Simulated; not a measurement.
# Cs2S5: a trial structure relaxed, part 3 of 4

Aim: relax Cs2S5 from this start, structure listed in a database for this formula (P2_12_12_1, No. 19), and see where it ends.

DFT PBE, scalar-relativistic, plane waves, PAW.

**4. Relaxation repeated from the new cell**

input.yaml reads:

```yaml
crystal:
  lattice:
    - [7.0204196295, 0.0, 0.0]
    - [0.0, 7.1257582773, 0.0]
    - [0.0, 0.0, 20.3527662377]
  atoms:
    - { symbol: Cs, position: [0.1223124523, 0.5679272795, 0.00732006] }
    - { symbol: Cs, position: [0.6223124523, 0.9320727205, 0.99267994] }
    - { symbol: Cs, position: [0.8776875477, 0.0679272795, 0.49267994] }
    - { symbol: Cs, position: [0.3776875477, 0.4320727205, 0.50732006] }
    - { symbol: Cs, position: [0.5977881441, 0.7003733834, 0.3182725046] }
    - { symbol: Cs, position: [0.0977881441, 0.7996266166, 0.6817274954] }
    - { symbol: Cs, position: [0.4022118559, 0.2003733834, 0.1817274954] }
    - { symbol: Cs, position: [0.9022118559, 0.2996266166, 0.8182725046] }
    - { symbol: S, position: [0.0802272191, 0.0744625399, 0.0490196349] }
    - { symbol: S, position: [0.5802272191, 0.4255374601, 0.9509803651] }
    - { symbol: S, position: [0.9197727809, 0.5744625399, 0.4509803651] }
    - { symbol: S, position: [0.4197727809, 0.9255374601, 0.5490196349] }
    - { symbol: S, position: [0.464991103, 0.6985222037, 0.1460843997] }
    - { symbol: S, position: [0.964991103, 0.8014777963, 0.8539156003] }
    - { symbol: S, position: [0.535008897, 0.1985222037, 0.3539156003] }
    - { symbol: S, position: [0.035008897, 0.3014777963, 0.6460843997] }
    - { symbol: S, position: [0.9244380582, 0.0736244406, 0.1346442325] }
    - { symbol: S, position: [0.4244380582, 0.4263755594, 0.8653557675] }
    - { symbol: S, position: [0.0755619418, 0.5736244406, 0.3653557675] }
    - { symbol: S, position: [0.5755619418, 0.9263755594, 0.6346442325] }
    - { symbol: S, position: [0.9298312842, 0.8114111711, 0.1814470479] }
    - { symbol: S, position: [0.4298312842, 0.6885888289, 0.8185529521] }
    - { symbol: S, position: [0.0701687158, 0.3114111711, 0.3185529521] }
    - { symbol: S, position: [0.5701687158, 0.1885888289, 0.6814470479] }
    - { symbol: S, position: [0.7457865072, 0.6225306592, 0.1337209009] }
    - { symbol: S, position: [0.2457865072, 0.8774693408, 0.8662790991] }
    - { symbol: S, position: [0.2542134928, 0.1225306592, 0.3662790991] }
    - { symbol: S, position: [0.7542134928, 0.3774693408, 0.6337209009] }
basis:
  ecutwfc: 420
kpoints:
  mp_grid: { grid: [4, 4, 2] }
hamiltonian:
  xc: pbe
scf:
  occupations: { method: gaussian, width: 0.02 }
output:
  forces: true
  stress: true
  eigenvalues: true
relax:
  adjacent_minimum: "off"
  f_tol: 0.01
  max_steps: 80
  cell: { stress_tol: 0.05 }
```

Command:

```sh
> dft run input.yaml --threads 4 --pin off --max-ram 10240MiB --backend cpu --events-out ev --progress --plain --runs-dir out
```

What it wrote:

```text
Warning: RAYON_NUM_THREADS=4 ignored (pool sized by the plan → 4); use --threads N
Engine: dft, x86_64-unknown-linux-gnu
Pseudopotentials: kind: paw
Pseudopotential: Cs, paw, valence charge 9, recommended cutoff 420 eV (normal), Cs.paw
Pseudopotential: S, paw, valence charge 6, recommended cutoff 420 eV (normal), S.paw
Functional definition: PBE
  parameter kappa = 0.804
  parameter beta = 0.06672455060314922
  exchange = pbe_x(kappa = kappa, mu = beta*pi^2/3)
  correlation = pbe_c(beta = beta)
Crystal: 28 atoms, lattice volume = 1018.164 Å³
Basis set: ecut = 420 eV, 19897 PW (Γ), exchange–correlation on 96×96×288 points (8 copies of the dense FFT grid, shifted against one another)
Bands: 124, of which v1, the nominal top of the filled ones, is band 96 counted from 1 (95 counted from 0)
Symmetry: 4 space group operations
Space group: P212121 (ITA 19), of the structure as read, at distance tolerance 1.0e-4 Å
k-points: 18 of 32
Non-local potential: Cs, projectors of the file, l = 0: 3, l = 1: 2, l = 2: 2, l = 3: 2
Non-local potential: S, projectors of the file, l = 0: 2, l = 1: 2, l = 2: 2
PAW form: soft (Blöchl's): semilocal exchange-correlation on the pseudo side does not see the compensation charge
PAW one-centre angular grid: Cs, 194 points (default); XC on 64 Gauss nodes
PAW one-centre angular grid: S, 110 points (default); XC on 64 Gauss nodes
Initial density: superposition of atomic densities (neutral atoms: chi_scale 0, normalization atom), corrected by the library's trained network
Initial wavefunctions: pseudopotential atomic-orbital guess
Functional: x = pbe(κ = 0.804, μ = 0.2195149727645171), c = pbe(β = 0.06672455060314922)
SCF iter   1: F=—  HF=-63425.298766 eV  |F-HF|=—  |Δ(HF+E_count)|=         —  Δρ=2.10e-3  dr2=4.44e-2  ethr=1.77e-3  ⟨swp⟩=7.3  Hψ=10544  notcnv=0  defer=146
preconditioner: auto → Resta (q_TF=auto, 2.066 Å⁻¹)  ε∞=3.4  [insulator: Δε(μ)=1.933 eV  Ē_g=10.013 eV  σ=0.020 eV  W_gap=1.00  n_scr=160 (ndim 8)  ℏωp=15.4 eV  f_vac=0.077  D(μ)=0.00/eV (n_scr^D=0)  ε∞_Penn≈3.4]
SCF iter   2: F=—  HF=-63425.294141 eV  |F-HF|=—  |Δ(HF+E_count)|=   4.63e-3  Δρ=9.97e-4  dr2=9.26e-3  ethr=2.31e-5  ⟨swp⟩=2.2  Hψ=4264  notcnv=0  defer=400
SCF iter   3: F=—  HF=-63425.297649 eV  |F-HF|=—  |Δ(HF+E_count)|=   3.51e-3  Δρ=2.43e-4  dr2=1.23e-3  ethr=4.82e-6  ⟨swp⟩=2.0  Hψ=2867  notcnv=0  defer=400
SCF iter   4: F=—  HF=-63425.298078 eV  |F-HF|=—  |Δ(HF+E_count)|=   4.28e-4  Δρ=9.56e-5  dr2=2.04e-4  ethr=6.42e-7  ⟨swp⟩=2.0  Hψ=2624  notcnv=0  defer=400
SCF iter   5: F=—  HF=-63425.298238 eV  |F-HF|=—  |Δ(HF+E_count)|=   1.61e-4  Δρ=3.37e-5  dr2=2.03e-5  ethr=1.06e-7  ⟨swp⟩=2.0  Hψ=2754  notcnv=0  defer=400
SCF iter   6: F=—  HF=-63425.298864 eV  |F-HF|=—  |Δ(HF+E_count)|=   6.26e-4  Δρ=1.02e-5  dr2=1.87e-6  ethr=1.06e-8  ⟨swp⟩=2.0  Hψ=3255  notcnv=0  defer=400
SCF iter   7: F=—  HF=-63425.298865 eV  |F-HF|=—  |Δ(HF+E_count)|=   1.24e-6  Δρ=3.37e-6  dr2=2.11e-7  ethr=9.76e-10  ⟨swp⟩=2.0  Hψ=3354  notcnv=0  defer=400
SCF iter   8: F=-63425.298865 eV  HF=-63425.298865 eV  |F-HF|=1.23e-8  |Δ(HF+E_count)|=   1.59e-7  Δρ=9.82e-7  dr2=1.90e-8  ethr=5.21e-11  ⟨swp⟩=15.6  Hψ=12956  notcnv=0
SCF 1 converged in 8 iterations: F = -63425.298865 eV  dr2 = 1.90e-8
relax step   1: F+E_penalty+E_count = -63425.29886542 eV  Δ(F+E_penalty+E_count) = +0.000e0 eV  max|allowed force component| = 4.350e-3 eV/Å  Δτ_max = 0.0000 Å  P = +0.003 GPa  Ω = 1018.164 Å³  (8 SCF iters, dr2 threshold 1.00e-7 eV, accepted)
Initial density: handed on by an earlier stage of this run
Initial wavefunctions: pseudopotential atomic-orbital guess (no wavefunctions were taken with the density)
iter 1 solved again at ethr=1.61e-7 eV; its pass at ethr=3.10e-3 eV (dr2=3.08e-4 eV) is discarded
SCF iter   1: F=—  HF=-63425.298273 eV  |F-HF|=—  |Δ(HF+E_count)|=         —  Δρ=2.09e-6  dr2=3.85e-8  ethr=1.61e-7  ⟨swp⟩=6.6  Hψ=18214  notcnv=0
eigensolver tolerance schedule: the retry pair's looser diagonalisation over-reported the residual by 8015.23 of it (diagonalisation noise at 0.71 of the residual, at the tolerance the schedule requests for it); recorded, not acted on — ethr = c·dr2/N_el stays at c = 1.0e-1
preconditioner: auto → Resta (q_TF=auto, 2.066 Å⁻¹)  ε∞=3.4  [insulator: Δε(μ)=1.945 eV  Ē_g=10.009 eV  σ=0.020 eV  W_gap=1.00  n_scr=160 (ndim 8)  ℏωp=15.4 eV  f_vac=0.080  D(μ)=0.00/eV (n_scr^D=0)  ε∞_Penn≈3.4]
SCF iter   2: F=—  HF=-63425.298865 eV  |F-HF|=—  |Δ(HF+E_count)|=   5.93e-4  Δρ=1.08e-6  dr2=1.36e-8  ethr=2.00e-11  ⟨swp⟩=4.0  Hψ=5745  notcnv=0
SCF iter   3: F=—  HF=-63425.298865 eV  |F-HF|=—  |Δ(HF+E_count)|=   2.65e-9  Δρ=6.54e-7  dr2=5.20e-9  ethr=7.10e-12  ⟨swp⟩=1.0  Hψ=2232  notcnv=0
SCF iter   4: F=—  HF=-63425.298865 eV  |F-HF|=—  |Δ(HF+E_count)|=   6.59e-9  Δρ=2.44e-7  dr2=8.95e-10  ethr=2.71e-12  ⟨swp⟩=2.0  Hψ=3508  notcnv=0
SCF iter   5: F=—  HF=-63425.298865 eV  |F-HF|=—  |Δ(HF+E_count)|=  4.80e-10  Δρ=2.48e-7  dr2=4.72e-10  ethr=1.00e-12  ⟨swp⟩=8.2  Hψ=9696  notcnv=0
SCF iter   6: F=-63425.298865 eV  HF=-63425.298865 eV  |F-HF|=0.00e0  |Δ(HF+E_count)|=  2.91e-11  Δρ=1.08e-7  dr2=7.12e-11  ethr=1.00e-12  ⟨swp⟩=4.0  Hψ=6298  notcnv=0
SCF 2 converged in 6 iterations: F = -63425.298865 eV  dr2 = 7.12e-11
relax step   2: F+E_penalty+E_count = -63425.29886543 eV  Δ(F+E_penalty+E_count) = -8.047e-9 eV  max|allowed force component| = 4.347e-3 eV/Å  Δτ_max = 0.0000 Å  P = +0.003 GPa  Ω = 1018.164 Å³  stress off target by 2.11e-2 GPa  SCF on the basis re-selected at this cell (its energy is not comparable with the rows above)  (6 SCF iters)
basis re-selected at this cell: Δ(F+E_penalty+E_count) = -8.047e-9 eV, ΔP = -0.000 GPa vs the last step (what re-selecting the basis moved, of the pressure what is left beyond the Pulay correction that the steps carried, after the strain that the cell walked since its last selection, with what the two solves' SCF thresholds leave and, on support functions, any second-order correction that the steps lacked; it is no measure of the basis error at this ecutwfc). This SCF's stress stands 2.11e-2 GPa from its target on what of the cell is left free (relax.cell.stress_tol is 5.00e-2 GPa) and its largest allowed force component is 4.35e-3 eV/Å (relax.f_tol is 1.00e-2 eV/Å): within both
SCF converged after 6 iterations
Free energy (F): -63425.298865 eV
Harris-Foulkes:  -63425.298865 eV  (|F-HF|=0.00e0)
Internal energy: -63425.298865 eV  (E = F + TS)
E sigma→0 (E₀):  -63425.298865 eV
Fermi energy:    4.158603 eV
--- Per-component energies (eV) ---
  E_band       = -836.718159
  E_kinetic    = 3268.540514
  E_local      = -6127.867213  (includes V_loc(G=0)·N_el)
  E_nonlocal   = 814.779181
  E_hartree    = 2113.780956
  E_xc         = -3333.455520
  E_vxc        = -2754.757403  (∫ρ·V_xc dr)
  E_paw        = -52538.807096  (= ΣΔE_a)
  E_vpaw       = -264.975034  (= ΣTr[D̂ρ^β])
  E_aug_tail   = 0.000021  (compensation charges beyond the density's cutoff)
  E_ewald      = -7622.269708
  E_smearing   = -0.000000  (= −TS)
  E_closure    = -0.000000  (closes the sum)
  Σ components = -63425.298865   (vs F -63425.298865, Δ=0.00e0)
--- Forces (eV/Å), atoms counted from 1 ---
  atom   1  Cs     0.00125230     0.00171521     0.00274855
  atom   2  Cs     0.00125230    -0.00171521    -0.00274855
  atom   3  Cs    -0.00125230     0.00171521    -0.00274855
  atom   4  Cs    -0.00125230    -0.00171521     0.00274855
  atom   5  Cs    -0.00236680    -0.00085556     0.00081215
  atom   6  Cs    -0.00236680     0.00085556    -0.00081215
  atom   7  Cs     0.00236680    -0.00085556    -0.00081215
  atom   8  Cs     0.00236680     0.00085556     0.00081215
  atom   9  S     -0.00007038    -0.00010013    -0.00179632
  atom  10  S     -0.00007038     0.00010013     0.00179632
  atom  11  S      0.00007038    -0.00010013     0.00179632
  atom  12  S      0.00007038     0.00010013    -0.00179632
  atom  13  S      0.00131025    -0.00338757    -0.00192642
  atom  14  S      0.00131025     0.00338757     0.00192642
  atom  15  S     -0.00131025    -0.00338757     0.00192642
  atom  16  S     -0.00131025     0.00338757    -0.00192642
  atom  17  S     -0.00043534    -0.00434714     0.00196925
  atom  18  S     -0.00043534     0.00434714    -0.00196925
  atom  19  S      0.00043534    -0.00434714    -0.00196925
  atom  20  S      0.00043534     0.00434714     0.00196925
  atom  21  S      0.00079166     0.00090632    -0.00235168
  atom  22  S      0.00079166    -0.00090632     0.00235168
  atom  23  S     -0.00079166     0.00090632     0.00235168
  atom  24  S     -0.00079166    -0.00090632    -0.00235168
  atom  25  S     -0.00363225     0.00320362     0.00111090
  atom  26  S     -0.00363225    -0.00320362    -0.00111090
  atom  27  S      0.00363225     0.00320362    -0.00111090
  atom  28  S      0.00363225    -0.00320362     0.00111090
  max |Σ_I F_I| component: 2.17e-18 eV/Å
--- Stress (GPa, compression-positive) ---
        0.004594       0.000000       0.000000
        0.000000      -0.016059       0.000000
        0.000000       0.000000       0.021088
  P = ⅓ Tr σ = 0.0032 GPa (0.032 kbar)
--- Band table (eV; the first three rows and the last of 18) ---
  k-point 0: bands = ["-17.9371", "-17.9363", "-17.9211", "-17.9203", "-17.8184", "-17.8184", "-17.7800", "-17.7800", "-12.6919", "-12.6884", "-12.6813", "-12.6779", "-11.3818", "-11.3807", "-11.3724", "-11.3715", "-9.5008", "-9.4992", "-9.4837", "-9.4823", "-7.3912", "-7.3906", "-7.3889", "-7.3887", "-6.0742", "-6.0301", "-6.0267", "-5.9798", "-4.9352", "-4.9051", "-4.9009", "-4.8790", "-4.8705", "-4.8591", "-4.8492", "-4.8397", "-4.8095", "-4.7869", "-4.7836", "-4.7628", "-4.7375", "-4.7319", "-4.7292", "-4.6643", "-4.6558", "-4.6282", "-4.6273", "-4.6182", "-4.5816", "-4.5760", "-4.4860", "-4.4860", "-2.5267", "-2.4791", "-2.4518", "-2.4100", "-1.5869", "-1.5693", "-1.4519", "-1.3663", "-1.3273", "-1.2327", "-1.2278", "-1.2246", "-0.8509", "-0.8455", "-0.7569", "-0.7316", "0.2859", "0.3026", "0.3829", "0.3831", "0.4361", "0.4418", "0.4774", "0.4780", "1.6958", "1.7362", "1.7614", "1.7991", "1.9668", "2.0424", "2.0495", "2.0948", "2.1297", "2.1404", "2.1510", "2.1708", "2.9662", "2.9832", "3.0397", "3.1015", "3.1209", "3.1600", "3.1798", "3.1824", "5.1326", "5.3037", "5.3220", "5.4162", "5.6782", "5.7886", "5.8011", "5.9010", "6.0271", "6.0610", "6.4299", "6.4843", "6.8035", "6.8711", "6.9448", "7.0017", "7.0333", "7.4346", "7.5062", "7.5379", "7.6984", "7.7967", "7.8779", "7.9681", "8.0247", "8.0916", "8.1864", "8.3072"]
  k-point 1: bands = ["-17.9367", "-17.9367", "-17.9207", "-17.9207", "-17.8184", "-17.8184", "-17.7800", "-17.7800", "-12.6904", "-12.6904", "-12.6793", "-12.6793", "-11.3812", "-11.3812", "-11.3719", "-11.3719", "-9.5001", "-9.5001", "-9.4830", "-9.4830", "-7.3909", "-7.3909", "-7.3888", "-7.3888", "-6.0611", "-6.0611", "-5.9943", "-5.9943", "-4.9022", "-4.9022", "-4.8918", "-4.8918", "-4.8890", "-4.8890", "-4.8513", "-4.8513", "-4.7891", "-4.7891", "-4.7731", "-4.7731", "-4.7379", "-4.7379", "-4.6829", "-4.6829", "-4.6459", "-4.6459", "-4.6236", "-4.6236", "-4.5789", "-4.5789", "-4.4861", "-4.4861", "-2.5094", "-2.5094", "-2.4244", "-2.4244", "-1.5796", "-1.5796", "-1.4181", "-1.4181", "-1.2734", "-1.2734", "-1.2229", "-1.2229", "-0.8475", "-0.8475", "-0.7444", "-0.7444", "0.2941", "0.2941", "0.3833", "0.3833", "0.4388", "0.4388", "0.4778", "0.4778", "1.7092", "1.7092", "1.7872", "1.7872", "1.9931", "1.9931", "2.0900", "2.0900", "2.1209", "2.1209", "2.1688", "2.1688", "2.9723", "2.9723", "3.0698", "3.0698", "3.1385", "3.1385", "3.1859", "3.1859", "5.1868", "5.1868", "5.4024", "5.4024", "5.7147", "5.7147", "5.8706", "5.8706", "6.0397", "6.0397", "6.4616", "6.4616", "6.8335", "6.8335", "7.0033", "7.0033", "7.1276", "7.1276", "7.5521", "7.5521", "7.7693", "7.7693", "7.9228", "7.9228", "8.1672", "8.1672", "8.2008", "8.2008"]
  k-point 2: bands = ["-17.9344", "-17.9338", "-17.9231", "-17.9225", "-17.8177", "-17.8177", "-17.7806", "-17.7806", "-12.6865", "-12.6837", "-12.6790", "-12.6762", "-11.3929", "-11.3920", "-11.3792", "-11.3784", "-9.5020", "-9.5008", "-9.4863", "-9.4854", "-7.4189", "-7.4169", "-7.3977", "-7.3963", "-6.0717", "-6.0379", "-6.0105", "-5.9760", "-4.9173", "-4.9154", "-4.8842", "-4.8820", "-4.8592", "-4.8425", "-4.8330", "-4.8097", "-4.7891", "-4.7732", "-4.7537", "-4.7469", "-4.7222", "-4.7091", "-4.6979", "-4.6795", "-4.6525", "-4.6315", "-4.6225", "-4.6144", "-4.5399", "-4.5343", "-4.4888", "-4.4814", "-2.5320", "-2.4972", "-2.4537", "-2.4216", "-1.5676", "-1.4948", "-1.4607", "-1.3681", "-1.3606", "-1.2877", "-1.2652", "-1.2509", "-0.7631", "-0.7405", "-0.6793", "-0.6740", "0.2988", "0.3081", "0.3234", "0.3379", "0.3806", "0.4020", "0.4237", "0.4459", "1.6484", "1.6661", "1.7191", "1.7205", "1.8937", "1.9386", "1.9796", "2.0199", "2.0479", "2.0887", "2.0892", "2.1109", "2.9315", "2.9542", "3.0133", "3.0552", "3.0866", "3.0904", "3.1397", "3.1588", "5.1313", "5.3201", "5.3451", "5.4392", "5.6225", "5.6523", "5.8070", "5.8369", "6.0994", "6.1239", "6.4263", "6.4281", "6.8765", "6.9410", "7.0495", "7.0633", "7.1017", "7.5643", "7.6444", "7.7060", "7.8341", "7.8946", "8.0204", "8.0736", "8.1801", "8.2770", "8.2775", "8.3896"]
  k-point 17: bands = ["-17.9279", "-17.9279", "-17.9279", "-17.9279", "-17.7990", "-17.7990", "-17.7990", "-17.7990", "-12.6701", "-12.6701", "-12.6701", "-12.6701", "-11.4087", "-11.4087", "-11.4087", "-11.4087", "-9.5144", "-9.5144", "-9.5144", "-9.5144", "-7.4631", "-7.4631", "-7.4631", "-7.4631", "-5.9193", "-5.9193", "-5.9193", "-5.9193", "-4.8538", "-4.8538", "-4.8538", "-4.8538", "-4.8078", "-4.8078", "-4.8078", "-4.8078", "-4.7403", "-4.7403", "-4.7403", "-4.7403", "-4.7099", "-4.7099", "-4.7099", "-4.7099", "-4.6062", "-4.6062", "-4.6062", "-4.6062", "-4.4928", "-4.4928", "-4.4928", "-4.4928", "-2.5257", "-2.5257", "-2.5257", "-2.5257", "-1.4794", "-1.4794", "-1.4794", "-1.4794", "-1.2308", "-1.2308", "-1.2308", "-1.2308", "-0.6408", "-0.6408", "-0.6408", "-0.6408", "0.2152", "0.2152", "0.2152", "0.2152", "0.3823", "0.3823", "0.3823", "0.3823", "1.4206", "1.4206", "1.4206", "1.4206", "1.8814", "1.8814", "1.8814", "1.8814", "2.0976", "2.0976", "2.0976", "2.0976", "2.8416", "2.8416", "2.8416", "2.8416", "3.0155", "3.0155", "3.0155", "3.0155", "5.4754", "5.4754", "5.4754", "5.4754", "5.7787", "5.7787", "5.7787", "5.7787", "6.0953", "6.0953", "6.0953", "6.0953", "7.1624", "7.1624", "7.1624", "7.1624", "7.6320", "7.6320", "7.6320", "7.6320", "7.9723", "7.9723", "7.9723", "7.9723", "8.3365", "8.3365", "8.3365", "8.3365"]
--- Relaxed structure (1 steps of the walk, 1 accepted, 1 SCFs on fresh bases) ---
  F+E_penalty+E_count = -63425.29886543 eV   max|allowed force component| = 4.347e-3 eV/Å   (the final SCF, on the basis selected at the relaxed cell)
  cell:  # Å, volume = 1018.1637 Å³
    - [7.0204196295, 0.0, 0.0]
    - [0.0, 7.1257582773, 0.0]
    - [0.0, 0.0, 20.3527662377]
  atoms:
    - { symbol: Cs, position: [0.12231245230000001, 0.5679272795, 0.00732006] }
    - { symbol: Cs, position: [0.6223124523, 0.9320727205, 0.99267994] }
    - { symbol: Cs, position: [0.8776875477, 0.0679272795, 0.49267993999999987] }
    - { symbol: Cs, position: [0.37768754770000007, 0.4320727205, 0.50732006] }
    - { symbol: Cs, position: [0.5977881441, 0.7003733833999999, 0.31827250459999995] }
    - { symbol: Cs, position: [0.09778814410000002, 0.7996266166, 0.6817274953999999] }
    - { symbol: Cs, position: [0.4022118559, 0.2003733834, 0.18172749539999997] }
    - { symbol: Cs, position: [0.9022118559, 0.2996266166, 0.8182725046] }
    - { symbol: S, position: [0.08022721910000001, 0.07446253989999999, 0.0490196349] }
    - { symbol: S, position: [0.5802272191, 0.4255374601, 0.9509803650999998] }
    - { symbol: S, position: [0.9197727809, 0.5744625399, 0.4509803651] }
    - { symbol: S, position: [0.41977278090000003, 0.9255374601, 0.5490196348999999] }
    - { symbol: S, position: [0.46499110300000007, 0.6985222037, 0.1460843997] }
    - { symbol: S, position: [0.964991103, 0.8014777963, 0.8539156002999999] }
    - { symbol: S, position: [0.535008897, 0.1985222037, 0.3539156003] }
    - { symbol: S, position: [0.035008897, 0.3014777963, 0.6460843997] }
    - { symbol: S, position: [0.9244380582000001, 0.0736244406, 0.1346442325] }
    - { symbol: S, position: [0.4244380582, 0.4263755594, 0.8653557674999999] }
    - { symbol: S, position: [0.0755619418, 0.5736244406, 0.36535576749999993] }
    - { symbol: S, position: [0.5755619418000001, 0.9263755594, 0.6346442325] }
    - { symbol: S, position: [0.9298312842, 0.8114111711, 0.18144704789999996] }
    - { symbol: S, position: [0.42983128420000005, 0.6885888289, 0.8185529520999999] }
    - { symbol: S, position: [0.0701687158, 0.3114111711, 0.3185529521] }
    - { symbol: S, position: [0.5701687158, 0.18858882889999998, 0.6814470479] }
    - { symbol: S, position: [0.7457865072, 0.6225306592, 0.1337209009] }
    - { symbol: S, position: [0.24578650720000003, 0.8774693408, 0.8662790990999999] }
    - { symbol: S, position: [0.2542134928, 0.1225306592, 0.36627909909999995] }
    - { symbol: S, position: [0.7542134928, 0.3774693408, 0.6337209008999999] }
```

Run time: 82 s. Hardware: 4 threads of Intel Xeon Platinum 8559C (Emerald Rapids), shared host; peak memory 3.5 GiB.

Step by step:

```csv
step,E - E(step 1) (eV/cell),largest force component (eV/Å),pressure (GPa),volume (Å³)
1,0.0000,0.0043,0.00,1018.16
2,0.0000,0.0043,0.00,1018.16
```

Step 1 is the start. Step 2 repeats the geometry before it on a plane-wave basis chosen anew for that cell, so its energy need not be comparable with the rows above.

|  | before | after | change |
| --- | --- | --- | --- |
| a (Å) | 7.020 | 7.020 | 0.0 % |
| b (Å) | 7.126 | 7.126 | 0.0 % |
| c (Å) | 20.353 | 20.353 | 0.0 % |
| volume (Å³/atom) | 36.36 | 36.36 | 0.0 % |
| shortest distance (Å) | 2.057 | 2.057 | 0.0 % |
| space group (0.01 Å) | P2_12_12_1 | P2_12_12_1 | same |

Forces and stress were held to the start's 4 operations: a distortion of lower symmetry was not tested.

(Part 3 of 4 ends here.)
